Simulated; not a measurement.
# PtSe2 (P-3m1): one cell, many starting occupations, part 4 of 4

DFT+U has many self-consistent solutions. How far apart do the states of PtSe2 (P-3m1) lie when only the starting occupations change? Cell and atoms stay fixed.

DFT PBE+U (U = 5 eV, J = 0.9 eV on Pt d), plane waves, PAW, no spin–orbit coupling unless a run says so. The steps go on from the part before.

## (7) From atoms, default search

The COD entry's cell or inner coordinates are ideal or old and differ from later refinements, so a difference from it is no clean test against experiment.

Input file input.yaml:

```yaml
crystal:
  lattice:
    - [3.72400029, 0.0, 0.0]
    - [-1.86200015, 3.22507886, 0.0]
    - [0.0, 0.0, 5.06199958]
  atoms:
    - { symbol: Pt, position: [0.0, 0.0, 0.0], spin: 4.0 }
    - { symbol: Se, position: [0.3333333333, 0.6666666667, 0.25] }
    - { symbol: Se, position: [0.6666666667, 0.3333333333, 0.75] }
basis:
  ecutwfc: 420
  ecutrho_ratio: 4
kpoints:
  mp_grid: { grid: [6, 6, 4] }
hamiltonian:
  xc: pbe
  hubbard: { sites: [{ site: 0, l: d, u: 5.0, j: 0.9 }] }
scf:
  occupations: { method: gaussian, width: 0.05 }
output:
  forces: true
  stress: true
  eigenvalues: true
  populations: true
  hubbard: { sites: [{ site: 0, l: d }] }
  write_density: true
  write_potential: true
  elf: true
  volumetric_format: npy
magnetization:
  spin_polarized: true
```

Run with:

```console
$ dft run input.yaml --threads 2 --pin off --max-ram 3072MiB --backend cpu --events-out ev --progress --plain --runs-dir out
```

The program printed, cut to the lines that bear on the results:

```text
Warning: RAYON_NUM_THREADS=2 ignored (pool sized by the plan → 2); use --threads N
Pt: projections on atomic orbitals take those of the free atom [Kr 4d10 4f14] 5s2 5p6 5d9 6s1, of charge +0.00 (hamiltonian.pseudopotentials.projection_atoms); the dataset's partial waves leave at most 9.1e-5 of an orbital's norm unspanned inside its sphere
Se: projections on atomic orbitals take those of the free atom [Ar] 3d10 4s2 4p4, of charge +0.00 (hamiltonian.pseudopotentials.projection_atoms); the dataset's partial waves leave at most 2.3e-6 of an orbital's norm unspanned inside its sphere
[...]
WARN: the starting moments were not kept: the SCF closed with an absolute magnetisation of 6.4e-6 μB, where they sum to 4 μB in size (1 site). That is at most 0.1 of that sum. Measured as dr2_m measures the in/out step, that magnetisation stands 5.9e-12 eV from none, at or under the [...]
  site symbol       q [e]    m [muB]
     0     Pt     17.5781     0.0000
     1     Se     16.1135     0.0000
     2     Se     16.1135     0.0000
  spilling = 0.003896 (of n_electrons = 50.000000)
--- Occupation matrices: 1 shell (run DFT+U table (all-electron-ortho-atomic); ε = 2.75e-4) ---
  Pt0 d_5D: site group D3d (-3m)
  Pt0 d_5D up     Tr n = 4.4222  λ = 0.737 0.737 0.981 0.983 0.983  [2× xz 0.31 Eg(1.00) | z2 1.00 A1g(1.00) | 2× x2-y2 0.31 Eg(1.00)]
  Pt0 d_5D dn     Tr n = 4.4222  λ = 0.737 0.737 0.981 0.983 0.983  [2× xz 0.31 Eg(1.00) | z2 1.00 A1g(1.00) | 2× x2-y2 0.31 Eg(1.00)]
  Tr n, λ and their labels are of the run-group-symmetrised matrices; stabiliser: 24 of 24 elements of G0×{1,Θ} (closed), max defect 2.2e-6 at τ = 5.8e-5
```

It took 6.3 s on 2 threads of Arm Neoverse V2, shared host; peak memory 0.42 GiB.

It ends with no gap, pressure 7.6 GPa, no moment over 0.05 μB in any sphere, largest force component 0.70 eV/Å, 12 symmetry operations imposed.

The shells' filling, with natural orbitals sorted by occupation:

| shell | channel | electrons | over 0.8 | 0.2 to 0.8 | under 0.2 |
| --- | --- | --- | --- | --- | --- |
| Pt 5d (atom 1) | up | 4.42 | 3 | 2 | 0 |
| Pt 5d (atom 1) | down | 4.42 | 3 | 2 | 0 |

Density in a lattice plane of the grid's cell (edges 3.72 and 5.06 Å, at 0.000 of the third edge), which holds Pt.

Ten even steps from '0' (0.02 e/Å³) to '9' (11.97 e/Å³):
```
885310000000001358
553100000000000135
221000000000000012
000000000000000000
000000000000000000
000000000000000000
000000000000000000
000000000000000000
000000000000000000
000000000000000000
000000000000000000
000000000000000000
000000000000000000
000000000000000000
000000000000000000
000000000000000000
221000000000000012
553100000000000135
885310000000001358
997410000000001479
```
Columns run along the first of these edges and rows up along the second, over one cell in 18 and 20 even steps from the bottom left corner. Atoms in the plane (fractional): Pt at (0.00, 0.00).

ELF in the same plane.

Values, 12 rows by 8 columns:
```
0.69 0.57 0.31 0.30 0.28 0.30 0.31 0.57
0.53 0.37 0.31 0.49 0.52 0.49 0.31 0.37
0.30 0.26 0.36 0.58 0.61 0.58 0.36 0.26
0.14 0.14 0.29 0.54 0.62 0.54 0.29 0.14
0.03 0.04 0.12 0.29 0.37 0.29 0.12 0.04
0.01 0.02 0.05 0.10 0.13 0.10 0.05 0.02
0.03 0.04 0.12 0.29 0.37 0.29 0.12 0.04
0.14 0.14 0.29 0.54 0.62 0.54 0.29 0.14
0.30 0.26 0.36 0.58 0.61 0.58 0.36 0.26
0.53 0.37 0.31 0.49 0.52 0.49 0.31 0.37
0.69 0.57 0.31 0.30 0.28 0.30 0.31 0.57
0.66 0.67 0.39 0.22 0.15 0.22 0.39 0.67
```
Columns run along the first of these edges and rows up along the second, over one cell in 8 and 12 even steps from the bottom left corner. Atoms in the plane (fractional): Pt at (0.00, 0.00).

Both are smooth fields of the valence electrons: close to the nuclei they are not physical.

The highest ELF values outside the cores: 0.88 beside Se, off the lines to its neighbours, 0.9 Å from Se; 0.80 on the Se–Pt line, 0.8 Å from Se.

ELF in the plane through atom 1 (Pt) and two of its nearest Se neighbours, 7.2 Å on a side, that atom in the middle and its first bond to the right.

Ten even steps from '0' (0.04) to '9' (0.85):
```
6788885101577775212233343
7899996114899998632454443
7899995116996468852577764
5789973026983137852577763
1234320015887667743567763
0001100002588886422233333
1467653112334543113565432
5899987532343332246889874
7996578743677763478646886
7972148843677763488412797
6886468743677763478756997
4789886422333432357899985
2345653113454332113567641
3333322246888852000011000
3677653477667885100234321
3677752587313896203799875
4677752588646996115999987
3444542368999984116999987
3433322125777751015888876
```
Atoms in the plane (Å from the middle): Se (-2.5, 0.0), Pt (-2.8, -2.5), Se (-0.3, -2.5), Se (0.3, 2.5), Pt (0.0, 0.0), Se (2.5, 0.0), Pt (2.8, 2.5).

## (8) Results

The summary covers parts 1 to 4.

Energies count from the lowest free state and have the smearing extrapolated to zero.

| start | energy (meV/atom) | gap (eV) | pressure (GPa) | largest moment (μB) | SCF cycles | time |
| --- | --- | --- | --- | --- | --- | --- |
| random orbitals: drawn by pairs, first filling | 0.0 | metal | 7.6 | 0.00 | 18 | 16 s |
| random orbitals: single harmonics, first filling | 0.0 | metal | 7.6 | 0.00 | 28 | 8.3 s |
| random orbitals: fully mixed, first filling | 0.0 | metal | 7.6 | 0.00 | 28 | 24 s |
| natural orbitals of the symmetric run, filled by rank | 0.0 | metal | 7.6 | 0.00 | 24 | 14 s |
| from atoms, default search | 0.0 | metal | 7.6 | 0.00 | 17 | 6.3 s |
| from atoms, symmetry kept, no search | 0.0 | metal | 7.6 | 0.00 | 17 | 5.4 s |

The 6 free runs end within about 1 meV/atom of each other. The run with the program's default settings reaches the lowest one found. So large a U on a 4d or 5d shell is far over usual values; moments found here can be its artefacts. The lowest state found need not be the ground state, and the geometry wasn't relaxed for any of them. Spin–orbit coupling is left out.

